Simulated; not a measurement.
# Te: stress in a strained cell

Aim: deform Te (zz strain of -3 %) and compute stress, forces and field gradients with LAPW, PAW and all-electron datasets made for the crystal.

Program: an electronic-structure code. Level of theory: DFT LDA, scalar-relativistic. These are calculated values, not measurements.

## (1) The system as given

Symmetry: C2/m, No. 12, monoclinic system. The conventional cell has a = 8.468 Å, b = 4.742 Å, c = 3.959 Å, α = 90.00°, β = 91.89°, γ = 90.00°. Te (site symmetry m) is surrounded by 6 Te at 2.99 to 3.25 Å. Around Te (site symmetry 2/m) lie 6 Te at 2.99 to 3.10 Å.

Cell or atoms stand a little off a more symmetric structure (R-3m at a tolerance of 0.3 Å), so results at this geometry aren't those of that ideal crystal.

As a file:

```cif
data_structure
_symmetry_space_group_name_H-M 'P 1'
_symmetry_Int_Tables_number 1
_cell_length_a 4.8529
_cell_length_b 4.8529
_cell_length_c 3.9595
_cell_angle_alpha 91.647
_cell_angle_beta 91.647
_cell_angle_gamma 58.500
_cell_volume 79.46
loop_
_atom_site_label
_atom_site_type_symbol
_atom_site_fract_x
_atom_site_fract_y
_atom_site_fract_z
_atom_site_occupancy
Te1 Te 0.67600 0.67600 0.67500 1
Te2 Te 0.32400 0.32400 0.32500 1
Te3 Te 0.00000 0.00000 0.00000 1
```

Atoms are numbered in the order of the input: Te1, Te2, Te3.

## (2) After the deformation

Space group C2/m before, C2/m after.

## (3) Full-potential LAPW

input.yaml

```yaml
crystal:
  lattice:
    - [4.2341, -2.3712, 0.0]
    - [4.2341, 2.3712, 0.0]
    - [-0.13045, 0.0, 3.8386295]
  atoms:
    - { symbol: Te, position: [0.676, 0.676, 0.675] }
    - { symbol: Te, position: [0.324, 0.324, 0.325] }
    - { symbol: Te, position: [0.0, 0.0, 0.0] }
kpoints:
  mp_grid: { grid: [8, 8, 8] }
  band_path:
    path:
      - [0.0, 0.0, 0.0]
      - [-0.328497428, 0.328497428, 0.0]
      - [-0.671502572, -0.328497428, 0.0]
      - [-0.5, -0.5, 0.0]
      - [0.0, 0.0, 0.0]
      - [-0.5, -0.5, 0.5]
      - [-0.6773806719, -0.3226193281, 0.5]
      - [-0.3226193281, 0.3226193281, 0.5]
      - [0.0, 0.0, 0.5]
    npoints: 5
scf:
  occupations: { method: fermi_dirac, width: 0.05 }
hamiltonian:
  xc: lda
  pseudopotentials: { kind: all_electron, lapw: { basis_error: 0.001 } }
output:
  forces: true
  stress: true
  eigenvalues: true
```

On the command line:

```sh
$ dft run input.yaml --threads 1 --pin off --max-ram 6144MiB --backend cpu --events-out ev --progress --plain --runs-dir out
```

Standard output:

```text
LAPW: plane waves up to 7.451 Å⁻¹, error target 1.0e-3 eV per atom; small_component_spin mean_spin; Te in spheres of 1.488 Å, 24 of its electrons in bands, Dirac shells []
Engine: dft
Pseudopotentials: kind: all_electron
Pseudopotential: Te, LAPW, valence charge 24, Koelling and Harmon's equation, gaussian nucleus
Functional definition: SPW92
  exchange = slater_x
  correlation = pw_c
Crystal: 3 atoms, lattice volume = 77.079 Å³
Basis set: ecut = 211.51791568979712 eV, 551 PW (Γ), exchange–correlation at level 2
Bands: 44, of which v1, the nominal top of the filled ones, is band 36 counted from 1 (35 counted from 0)
Symmetry: 4 space group operations
Space group: C2/m (ITA 12), of the structure as read, at distance tolerance 4.3e-5 Å
k-points: 150 of 512
Non-local potential: Te, projectors of the file, none
Initial density: superposition of atomic densities (chi_scale 0.1, normalization cell)
Initial wavefunctions: plane waves of lowest kinetic energy (no species holds an atomic orbital)
Functional: x = slater, c = lda
iter 1 solved again at ethr=4.43e-5 eV; its pass at ethr=1.00e-1 eV (dr2=3.19e-2 eV) is discarded
SCF iter   1: F=—  HF=-554194.939112 eV  |F-HF|=—  |Δ(HF+E_count)|=         —  Δρ=8.68e-3  dr2=3.19e-2  ethr=4.43e-5  ⟨swp⟩=3.0  Hψ=46642  notcnv=0
preconditioner: auto → Kerker (q_TF=auto, 2.697 Å⁻¹)  [metal: Δε(μ)=0.012 eV  Ē_g=11.247 eV  σ=0.050 eV  W_gap=0.06  n_scr=26 (ndim 8)  ℏωp=17.9 eV  f_vac=0.000  D(μ)=1.51/eV (n_scr^D=8)]
SCF iter   2: F=—  HF=-554194.926182 eV  |F-HF|=—  |Δ(HF+E_count)|=   1.29e-2  Δρ=5.50e-3  dr2=1.39e-2  ethr=4.43e-5  ⟨swp⟩=2.0  Hψ=19265  notcnv=0
SCF iter   3: F=—  HF=-554194.925149 eV  |F-HF|=—  |Δ(HF+E_count)|=   1.03e-3  Δρ=1.84e-3  dr2=1.84e-3  ethr=1.93e-5  ⟨swp⟩=2.0  Hψ=19264  notcnv=0
SCF iter   4: F=—  HF=-554194.925166 eV  |F-HF|=—  |Δ(HF+E_count)|=         —  Δρ=6.39e-4  dr2=2.78e-4  ethr=2.56e-6  ⟨swp⟩=2.0  Hψ=19260  notcnv=0
the basis was enlarged: its passes take 115.6 KiB over the memory plan, 1 of 1 planned eigensolver slots
iter 5 solved again at ethr=1.50e-8 eV; its pass at ethr=3.86e-7 eV (dr2=1.08e-5 eV) is discarded
SCF iter   5: F=—  HF=-554194.925121 eV  |F-HF|=—  |Δ(HF+E_count)|=   4.57e-5  Δρ=1.08e-4  dr2=1.08e-5  ethr=1.50e-8  ⟨swp⟩=2.0  Hψ=32670  notcnv=0
SCF iter   6: F=—  HF=-554194.925120 eV  |F-HF|=—  |Δ(HF+E_count)|=   3.91e-7  Δρ=4.16e-5  dr2=1.94e-6  ethr=1.50e-8  ⟨swp⟩=2.0  Hψ=19260  notcnv=0
SCF iter   7: F=—  HF=-554194.925120 eV  |F-HF|=—  |Δ(HF+E_count)|=   2.62e-8  Δρ=1.99e-5  dr2=5.51e-7  ethr=2.69e-9  ⟨swp⟩=2.0  Hψ=19260  notcnv=0
SCF iter   8: F=-554194.925120 eV  HF=-554194.925120 eV  |F-HF|=3.20e-8  |Δ(HF+E_count)|=   1.94e-7  Δρ=9.03e-6  dr2=9.26e-8  ethr=7.66e-10  ⟨swp⟩=2.0  Hψ=19260  notcnv=0
SCF 1 converged in 8 iterations: F = -554194.925120 eV  dr2 = 9.26e-8
NSCF: frozen V_eff on 41 k-points
SCF converged after 8 iterations
Free energy (F): -554194.925120 eV
Harris-Foulkes:  -554194.925120 eV  (|F-HF|=3.20e-8)
Internal energy: -554194.912500 eV  (E = F + TS)
E sigma→0 (E₀):  -554194.918810 eV
Entropy (-TS):   -0.012620 eV (-4.207 meV/atom)
Fermi energy:    15.472344 eV
--- Per-component energies (eV) ---
  E_band       = -3044.277549
  E_kinetic    = 585138.727661
  E_xc         = -13913.513949
  E_electrostatic = -1125420.126212  (all electrons and nuclei)
  E_smearing   = -0.012620  (= −TS)
  E_closure    = 0.000000  (closes the sum)
  E_atoms      = -554183.933423  (free atoms, spherical and without spin; not in F)
  Σ components = -554194.925120   (vs F -554194.925120, Δ=0.00e0)
  Basis errors (estimates in eV, not in F): energy 3.2e-4 per atom: plane waves 3.0e-4 (1.6e-4 summed), levels above the bands 3.7e-74, relativity 2.5e-9, radial functions 2.5e-5, core shells 1.9e-9; eigenvalues (radial functions only) 1.9e-6; not estimated: angular momenta, meshes, grids; target (lapw.basis_error) 1.0e-3; muffin-tin radii Te 1.488 Å
--- Forces (eV/Å), atoms counted from 1 ---
  atom   1  Te    -0.45949811     0.00000000    -0.19516319
  atom   2  Te     0.45949811     0.00000000     0.19516319
  atom   3  Te     0.00000000     0.00000000     0.00000000
  max |Σ_I F_I| component: 2.78e-17 eV/Å
--- Stress (GPa, compression-positive) ---
        5.824278       0.000000       1.191191
        0.000000       5.932562       0.000000
        1.191191       0.000000       8.216479
  P = ⅓ Tr σ = 6.6578 GPa (66.578 kbar)
--- Band table (eV; the first three rows and the last of 150) ---
  k-point 0: bands = ["-143.9954", "-143.9663", "-143.9662", "-94.2651", "-94.2270", "-94.2193", "-94.2179", "-94.2075", "-94.2068", "-94.1542", "-94.1326", "-94.1322", "-21.8980", "-21.8892", "-21.8512", "-21.8428", "-21.8320", "-21.8196", "-21.7863", "-21.7670", "-21.7593", "-21.7550", "-21.7502", "-21.7480", "-21.7441", "-21.7357", "-21.7323", "0.4169", "5.8075", "5.8400", "10.5956", "10.8479", "11.3903", "11.4112", "13.4398", "13.7454", "17.2269", "18.6630", "19.0058", "21.4184", "21.7665", "23.1161", "23.2881", "23.3748"]
  k-point 1: bands = ["-143.9954", "-143.9663", "-143.9662", "-94.2651", "-94.2270", "-94.2193", "-94.2179", "-94.2075", "-94.2068", "-94.1542", "-94.1326", "-94.1322", "-21.8970", "-21.8878", "-21.8521", "-21.8447", "-21.8318", "-21.8219", "-21.7873", "-21.7667", "-21.7584", "-21.7584", "-21.7541", "-21.7453", "-21.7397", "-21.7326", "-21.7312", "0.5544", "5.2189", "6.3175", "10.6667", "10.9530", "11.5449", "11.5467", "12.4747", "14.5821", "16.5093", "17.9024", "18.2567", "20.5089", "21.3637", "21.6817", "23.7214", "24.2163"]
  k-point 2: bands = ["-143.9954", "-143.9663", "-143.9662", "-94.2651", "-94.2270", "-94.2193", "-94.2179", "-94.2075", "-94.2068", "-94.1542", "-94.1326", "-94.1323", "-21.8942", "-21.8839", "-21.8544", "-21.8483", "-21.8331", "-21.8280", "-21.7893", "-21.7668", "-21.7618", "-21.7580", "-21.7561", "-21.7417", "-21.7333", "-21.7307", "-21.7255", "0.9607", "4.4198", "6.7687", "10.8498", "11.2221", "11.8114", "11.9629", "12.0821", "14.5221", "15.0842", "16.4477", "16.8088", "19.6035", "20.0140", "21.5890", "25.8338", "25.9200"]
  k-point 149: bands = ["-143.9954", "-143.9663", "-143.9662", "-94.2651", "-94.2270", "-94.2193", "-94.2179", "-94.2072", "-94.2070", "-94.1542", "-94.1325", "-94.1324", "-21.9033", "-21.8884", "-21.8388", "-21.8331", "-21.8152", "-21.8112", "-21.8089", "-21.7758", "-21.7660", "-21.7637", "-21.7602", "-21.7519", "-21.7361", "-21.7290", "-21.7176", "3.3532", "3.8240", "4.1481", "8.4294", "11.4068", "11.4198", "11.4447", "11.5830", "16.8788", "17.1722", "17.6970", "18.0959", "22.2786", "22.5551", "22.5973", "22.6586", "24.3965"]
```

Run time: 24 s. Hardware: 1 thread of AMD EPYC 9R45 (Zen 5), shared host; peak memory 0.78 GiB.

Read from it: pressure 6.66 GPa; no gap; largest force 0.499 eV/Å.

## (4) PAW with frozen cores

input.yaml

```yaml
crystal:
  lattice:
    - [4.2341, -2.3712, 0.0]
    - [4.2341, 2.3712, 0.0]
    - [-0.13045, 0.0, 3.8386295]
  atoms:
    - { symbol: Te, position: [0.676, 0.676, 0.675] }
    - { symbol: Te, position: [0.324, 0.324, 0.325] }
    - { symbol: Te, position: [0.0, 0.0, 0.0] }
kpoints:
  mp_grid: { grid: [8, 8, 8] }
scf:
  occupations: { method: fermi_dirac, width: 0.05 }
hamiltonian:
  xc: lda
  pseudopotentials: { kind: paw }
output:
  forces: true
  stress: true
  eigenvalues: true
  efg: { contact_densities: true }
```

On the command line:

```sh
$ dft run input.yaml --threads 1 --pin off --max-ram 6144MiB --backend cpu --events-out ev --progress --plain --runs-dir out
```

Standard output:

```text
Te: output.efg is read without spin–orbit coupling, which moves field gradients at and beside such atoms by some per cent and up to a factor of two; PAW files take it under magnetization.noncollinear and magnetization.spin_orbit
[... 1 set-up line as earlier in the session ...]
Pseudopotentials: kind: paw
Pseudopotential: Te, paw, valence charge 16, recommended cutoff 420 eV (normal)
[... 3 set-up lines as earlier in the session ...]
Crystal: 3 atoms, lattice volume = 77.079 Å³
Basis set: ecut = 420 eV, 1495 PW (Γ)
Bands: 29, of which v1, the nominal top of the filled ones, is band 24 counted from 1 (23 counted from 0)
[... 2 set-up lines as earlier in the session ...]
k-points: 150 of 512
Non-local potential: Te, projectors of the file, l = 0: 2, l = 1: 2, l = 2: 2, l = 3: 2
PAW form: soft (Blöchl's): semilocal exchange-correlation on the pseudo side does not see the compensation charge
PAW frozen core: Te, regenerated for the run's functional, and the local potential with it (the file was generated under x = pbe(κ = 0.804, μ = 0.2195149727645171), c = pbe(β = 0.06672455060314922))
PAW one-centre angular grid: Te, 590 points (default); XC on 64 Gauss nodes
Initial density: superposition of atomic densities (neutral atoms: chi_scale 0, normalization atom), corrected by the library's trained network
Initial wavefunctions: pseudopotential atomic-orbital guess
[... 1 set-up line as earlier in the session ...]
SCF iter   1: F=—  HF=-20481.196009 eV  |F-HF|=—  |Δ(HF+E_count)|=         —  Δρ=5.32e-3  dr2=9.49e-3  ethr=1.77e-3  ⟨swp⟩=7.4  Hψ=20066  notcnv=0
preconditioner: auto → Kerker (q_TF=auto, 2.521 Å⁻¹)  [metal: Δε(μ)=0.014 eV  Ē_g=9.355 eV  σ=0.050 eV  W_gap=0.07  n_scr=20 (ndim 8)  ℏωp=17.9 eV  f_vac=0.000  D(μ)=1.53/eV (n_scr^D=8)]
SCF iter   2: F=—  HF=-20481.190426 eV  |F-HF|=—  |Δ(HF+E_count)|=   5.58e-3  Δρ=3.20e-3  dr2=3.63e-3  ethr=1.98e-5  ⟨swp⟩=1.9  Hψ=6063  notcnv=0  defer=1
SCF iter   3: F=—  HF=-20481.189086 eV  |F-HF|=—  |Δ(HF+E_count)|=   1.34e-3  Δρ=6.67e-4  dr2=2.81e-4  ethr=7.57e-6  ⟨swp⟩=2.0  Hψ=6787  notcnv=0  defer=1
SCF iter   4: F=—  HF=-20481.188902 eV  |F-HF|=—  |Δ(HF+E_count)|=   1.84e-4  Δρ=3.08e-4  dr2=7.57e-5  ethr=5.85e-7  ⟨swp⟩=2.0  Hψ=7786  notcnv=0  defer=1
SCF iter   5: F=—  HF=-20481.188861 eV  |F-HF|=—  |Δ(HF+E_count)|=   4.15e-5  Δρ=9.44e-5  dr2=6.11e-6  ethr=1.58e-7  ⟨swp⟩=2.0  Hψ=7919  notcnv=0  defer=1
SCF iter   6: F=—  HF=-20481.188857 eV  |F-HF|=—  |Δ(HF+E_count)|=   3.53e-6  Δρ=2.01e-5  dr2=2.45e-7  ethr=1.27e-8  ⟨swp⟩=2.0  Hψ=7926  notcnv=0  defer=1
SCF iter   7: F=-20481.188857 eV  HF=-20481.188857 eV  |F-HF|=7.06e-9  |Δ(HF+E_count)|=   1.93e-7  Δρ=2.46e-6  dr2=6.84e-9  ethr=2.08e-10  ⟨swp⟩=6.9  Hψ=18145  notcnv=0
SCF 1 converged in 7 iterations: F = -20481.188857 eV  dr2 = 6.84e-9
SCF converged after 7 iterations
Free energy (F): -20481.188857 eV
Harris-Foulkes:  -20481.188857 eV  (|F-HF|=7.06e-9)
Internal energy: -20481.176230 eV  (E = F + TS)
E sigma→0 (E₀):  -20481.182544 eV
Entropy (-TS):   -0.012627 eV (-4.209 meV/atom)
Fermi energy:    12.816421 eV
--- Per-component energies (eV) ---
  E_band       = -612.924168
  E_kinetic    = 551.332105
  E_local      = -2901.537099  (includes V_loc(G=0)·N_el)
  E_nonlocal   = -914.570117
  E_hartree    = 2058.569062
  E_xc         = -375.499285
  E_vxc        = -319.576553  (∫ρ·V_xc dr)
  E_paw        = -13529.023072  (= ΣΔE_a)
  E_vpaw       = -1145.707285  (= ΣTr[D̂ρ^β])
  E_aug_tail   = -0.000593  (compensation charges beyond the density's cutoff)
  E_ewald      = -5372.483215
  E_core_change = 2.035984  (= ΣΔE_core)
  E_smearing   = -0.012627  (= −TS)
  E_closure    = 0.000000  (closes the sum)
  Σ components = -20481.188857   (vs F -20481.188857, Δ=0.00e0)
--- Forces (eV/Å), atoms counted from 1 ---
  atom   1  Te    -0.45963741     0.00000000    -0.19508383
  atom   2  Te     0.45963741     0.00000000     0.19508383
  atom   3  Te     0.00000000     0.00000000     0.00000000
  max |Σ_I F_I| component: 2.78e-17 eV/Å
--- Stress (GPa, compression-positive) ---
        5.782475       0.000000       1.190972
        0.000000       5.892309       0.000000
        1.190971       0.000000       8.192695
  P = ⅓ Tr σ = 6.6225 GPa (66.225 kbar)
--- PAW observables at the nuclei: V_zz in 10²¹ V/m², potentials from the cell's mean, atoms counted from 1 ---
  atom   1  Te V_zz =   -29.397189   η = 0.1859   by run symmetry: allowed
            electrostatic potential = -8651.847469 V   contact ρ = 1463013.031211 e/Å³
  atom   2  Te V_zz =   -29.397189   η = 0.1859   by run symmetry: allowed
            electrostatic potential = -8651.847469 V   contact ρ = 1463013.031211 e/Å³
  atom   3  Te V_zz =   -33.124146   η = 0.5762   by run symmetry: allowed
            electrostatic potential = -8651.821083 V   contact ρ = 1463015.388268 e/Å³
--- Band table (eV; the first three rows and the last of 150) ---
  k-point 0: bands = ["-24.5777", "-24.5687", "-24.5315", "-24.5220", "-24.5130", "-24.5000", "-24.4615", "-24.4400", "-24.4253", "-24.4238", "-24.4193", "-24.4191", "-24.4166", "-24.4046", "-24.4001", "-2.2385", "3.1505", "3.1831", "7.9391", "8.1916", "8.7346", "8.7556", "10.7864", "11.0923", "14.5725", "16.0027", "16.3450", "18.7629", "19.1112"]
  k-point 1: bands = ["-24.5768", "-24.5674", "-24.5324", "-24.5238", "-24.5129", "-24.5021", "-24.4622", "-24.4396", "-24.4279", "-24.4249", "-24.4240", "-24.4144", "-24.4119", "-24.4019", "-24.3995", "-2.1010", "2.5620", "3.6605", "8.0103", "8.2967", "8.8892", "8.8911", "9.8215", "11.9286", "13.8551", "15.2434", "15.5972", "17.8542", "18.7083"]
  k-point 2: bands = ["-24.5744", "-24.5639", "-24.5345", "-24.5272", "-24.5140", "-24.5075", "-24.4638", "-24.4389", "-24.4324", "-24.4288", "-24.4219", "-24.4101", "-24.4057", "-24.3984", "-24.3964", "-1.6949", "1.7630", "4.1116", "8.1933", "8.5658", "9.1579", "9.3072", "9.4266", "11.8687", "12.4304", "13.7902", "14.1510", "16.9483", "17.3589"]
  k-point 149: bands = ["-24.5835", "-24.5697", "-24.5200", "-24.5134", "-24.4952", "-24.4905", "-24.4831", "-24.4441", "-24.4385", "-24.4337", "-24.4290", "-24.4248", "-24.4034", "-24.3968", "-24.3863", "0.6969", "1.1674", "1.4915", "5.7745", "8.7529", "8.7640", "8.7884", "8.9288", "14.2221", "14.5148", "15.0384", "15.4371", "19.6228", "19.9010"]
```

Wall time 5 s (1 thread of AMD EPYC 9R45 (Zen 5), shared host); peak memory 0.59 GiB.

Result: pressure 6.62 GPa; no gap; largest force 0.499 eV/Å; Vzz Te1 -29.40 (η = 0.19), Te3 -33.1 (η = 0.58) (10²¹ V/m²).

[end of part 1 of 2]
